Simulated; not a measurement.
# FeB2: the effect of functional

The system is FeB2.

```
CELL_PARAMETERS angstrom
3.00385 0.00000 0.00000
-1.50192 2.60141 0.00000
0.00000 0.00000 2.99398
ATOMIC_POSITIONS crystal
Fe 0.00000 0.00000 0.00000
B 0.66667 0.33333 0.50000
B 0.33333 0.66667 0.50000
```

The cell isn't the ideal one: volume scaled by 0.96.

Alike in all runs:

| Property | Result |
| --- | --- |
| Program | unnamed code |
| Task | single point |
| Potentials or basis | built-in PAW |
| k mesh | 10 × 10 × 9 |
| Occupations | fermi-dirac, width 0.05 eV |
| Spin | collinear spin, ferromagnetic start |
| Starting moments | [3.0, 0.0, 0.0] μB |

Task: One run gave: pressure -25.8 GPa; moment 0.98 μB. Which functional did it use?
A. LDA
B. PBEsol
C. r2SCAN
D. PBE

Result: A.

```tsv
functional	cutoff	pressure (GPa)	moment (μB)
r2SCAN	500 eV (not typed: the program's choice for these potentials)	4.6	3.08
LDA	420 eV (not typed: the program's choice for these potentials)	-25.8	0.98
PBE	420 eV (not typed: the program's choice for these potentials)	-6.4	1.91
PBEsol	420 eV (not typed: the program's choice for these potentials)	-15.8	1.53
```

Caveats: a cell with one magnetic atom can't hold antiferromagnetic order, which such compounds often take; the PAW data sets come from PBE, with cores solved anew for the run's functional, which leaves a small shift of forces and pressure (some runs); the magnetic or orbital state may not be the lowest (some runs).

Wall times with 3 atoms in the input: PBE single point, 7.1 s; LDA single point, 7.2 s; PBEsol single point, 7.7 s; r2SCAN single point, 14 s. They ran on one thread of Intel Xeon at 2.3 GHz. Launch command: `dft run input.yaml --threads 1 --pin off --max-ram 3584MiB --backend cpu --events-out ev --progress --plain --runs-dir out`. This isn't a like-for-like benchmark. The hosts were shared, and the program was a development build.
